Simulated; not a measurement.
**MnSe under changes of volume**

One of the cells (24.642 Å³/atom); the others are scaled copies at fixed shape and fractional positions:

```
Se Mn
1.0
     0.00000    2.91000    2.91000
     2.91000    0.00000    2.91000
     2.91000    2.91000    0.00000
Se Mn
1 1
Direct
  0.75000 0.75000 0.75000
  0.00000 0.00000 0.00000
```

* Program: an electronic-structure code
* Functional: PBEsol
* Potentials or basis: all-electron LAPW, scalar-relativistic
* Basis error allowed: 0.0005 eV/atom
* k mesh: 8 × 8 × 8
* Occupations: fermi-dirac, width 0.05 eV
* Spin: collinear spin, ferromagnetic start
* Starting moments: [0.0, 4.0] μB

| volume (Å³/atom) | energy over the lowest point (meV/atom) | pressure (GPa) | moment (μB per cell) |
| --- | --- | --- | --- |
| 23.164 | ? | ? | ? |
| 23.656 | 4.65 | 1.5 | 4.79 |
| 24.149 | 0.86 | 0.7 | 4.84 |
| 24.642 | 0.00 | -0.3 | 4.87 |
| 25.135 | 2.23 | -1.2 | 4.90 |
| 25.628 | 6.75 | -1.9 | 4.94 |
| 26.121 | 13.22 | -2.6 | 4.97 |

Question: What does the run at 23.164 Å³/atom give?

Answer: Energy over the lowest point 10.79 meV/atom; pressure 2.4 GPa; moment 4.71 μB per cell.

Worked out: A Birch-Murnaghan fit of order 3 (a polynomial in V^(-2/3)) to the other rows has its minimum at 24.50 Å³/atom with B0 = V·E''(V) = 47 GPa and B' = 6.6. It gives 12.32 meV/atom at 23.164 Å³/atom, against the run's 10.79, and -dE/dV = 3.2 GPa, against 2.4. A straight line through the other rows of the moment, of slope 0.0713 μB per Å³/atom, extrapolates to 4.76 μB, against the run's 4.71.

Energies are extrapolated to zero smearing.

Caveats: a cell with one magnetic atom can't hold antiferromagnetic order, which such compounds often take.

Run times: 7 timed runs behind this (PBEsol single point; inputs of 2 atoms) needed 20 to 24 s of wall time each (median 23 s), on 2 threads of Intel Xeon Platinum 8259CL (Skylake/Cascade Lake). Launch command: `dft run input.yaml --threads 2 --pin off --max-ram 6144MiB --backend cpu --events-out ev --progress --plain --runs-dir out`. The hosts were shared, and the program was a development build.
